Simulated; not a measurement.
**CuSe2: from the listed structure to its properties**

The task, for CuSe2: relax cell and atoms, see whether it has a gap, which orbitals make up the states near it and how charge is shared and compare with the cell as listed.

Computed with an electronic-structure code (DFT PBEsol, scalar-relativistic, plane waves, PAW, unless a step's input says otherwise).

## 1. Starting point

It takes space group Pnnm (No. 58, orthorhombic). Conventional cell: a = 5.025 Å, b = 6.194 Å, c = 3.745 Å, α = 90.00°, β = 90.00°, γ = 90.00°. Cu (site symmetry 2/m) has 6 Se at 2.56 Å in its first shell of neighbours. Se (site symmetry m) has 1 Se at 2.33 Å and 3 Cu at 2.56 Å in its first shell of neighbours.

Structure file:

```
CELL_PARAMETERS angstrom
5.02520 0.00000 0.00000
0.00000 6.19410 0.00000
0.00000 0.00000 3.74470
ATOMIC_POSITIONS crystal
Cu 0.00000 0.00000 0.00000
Cu 0.50000 0.50000 0.50000
Se 0.81650 0.61510 0.00000
Se 0.18350 0.38490 0.00000
Se 0.31650 0.88490 0.50000
Se 0.68350 0.11510 0.50000
```

Source of the structure: the Crystallography Open Database.

## 2. Probe: one point at the start

input.yaml

```yaml
crystal:
  lattice:
    - [5.0252, 0.0, 0.0]
    - [0.0, 6.1941, 0.0]
    - [0.0, 0.0, 3.7447]
  atoms:
    - { symbol: Cu, position: [0.0, 0.0, 0.0], spin: 1.0 }
    - { symbol: Cu, position: [0.5, 0.5, 0.5], spin: 1.0 }
    - { symbol: Se, position: [0.8165, 0.6151, 0.0] }
    - { symbol: Se, position: [0.1835, 0.3849, 0.0] }
    - { symbol: Se, position: [0.3165, 0.8849, 0.5] }
    - { symbol: Se, position: [0.6835, 0.1151, 0.5] }
basis:
  ecutwfc: 420
kpoints:
  mp_grid: { grid: [4, 4, 6] }
hamiltonian:
  xc: pbesol
scf:
  occupations: { method: gaussian, width: 0.1 }
  lower_state_search: "off"
output:
  forces: true
  stress: true
  eigenvalues: true
  populations: true
magnetization:
  spin_polarized: true
```

Started as:

```console
$ dft run input.yaml --threads 1 --pin off --max-ram 2560MiB --backend cpu --events-out ev --progress --plain --runs-dir out
```

The program printed (excerpt; [...] marks lines left out):

```text
[...]
SCF converged after 18 iterations
Magnetization: -0.0000 μB (51.0000 up, 51.0000 down)
Absolute magnetization: 0.0000 μB (∫|ρ↑−ρ↓|, with the PAW one-centre terms)
Spin contamination: 0.0000 ħ² per cell (⟨S²⟩ above its minimum at these occupations)
Per-site moments (μB) at R_I (Å): [(-5.001013610302709e-7, 1.0544430499265052), (-5.001013609284662e-7, 1.0544430499265052), (-5.81157586529343e-7, 0.9616109478109652), (-5.8115758660923e-7, 0.9616109478109652), (-5.811575873302988e-7, 0.9616109478109652), (-5.811575871177667e-7, [...]
Free energy (F): -34874.991279 eV
[...]
E sigma→0 (E₀):  -34874.984195 eV
Entropy (-TS):   -0.014168 eV (-2.361 meV/atom)
[...]
  atom   4  Se     0.35260341    -0.14790654     0.00000000
  atom   5  Se    -0.35260341    -0.14790654     0.00000000
  atom   6  Se     0.35260341     0.14790654     0.00000000
[...]
--- Stress (GPa, compression-positive) ---
       -1.693488       0.000000       0.000000
        0.000000      -1.859579       0.000000
        0.000000       0.000000      -2.289519
  P = ⅓ Tr σ = -1.9475 GPa (-19.475 kbar)
--- Band table (eV; the first three rows and the last of 72) ---
[...]
--- Löwdin populations: 6 sites ---
  site symbol       q [e]    m [muB]
     0     Cu     18.3456    -0.0000
     1     Cu     18.3456    -0.0000
     2     Se     16.2170    -0.0000
     3     Se     16.2170    -0.0000
     4     Se     16.2170    -0.0000
     5     Se     16.2170    -0.0000
  spilling = 0.004321 (of n_electrons = 102.000000)
```


Per atom:

| atom | Löwdin electrons |
| --- | --- |
| Cu1 | 18.35 |
| Cu2 | 18.35 |
| Se3 | 16.22 |
| Se4 | 16.22 |
| Se5 | 16.22 |
| Se6 | 16.22 |

The Löwdin counts miss 0.44 of the 102 electrons, which the atomic orbitals do not span, so they are no charges.

Read-out: pressure -1.9 GPa, largest force 0.38 eV/Å, gap on this mesh none (metal). By this gap the next run takes a mesh of 8×6×10.

(Continued in part 2 of 3.)

Wall time of the runs with 6 atoms in the input: PBEsol single point (3 runs), 63 s to 3.8 min each; PBEsol relaxation, 2.8 min; PBEsol cell relaxation, 4.8 min. They ran on one thread of Arm Neoverse V2. Each time covers all that its run computed. The hosts were shared, so the times are rough. The program was a development build.
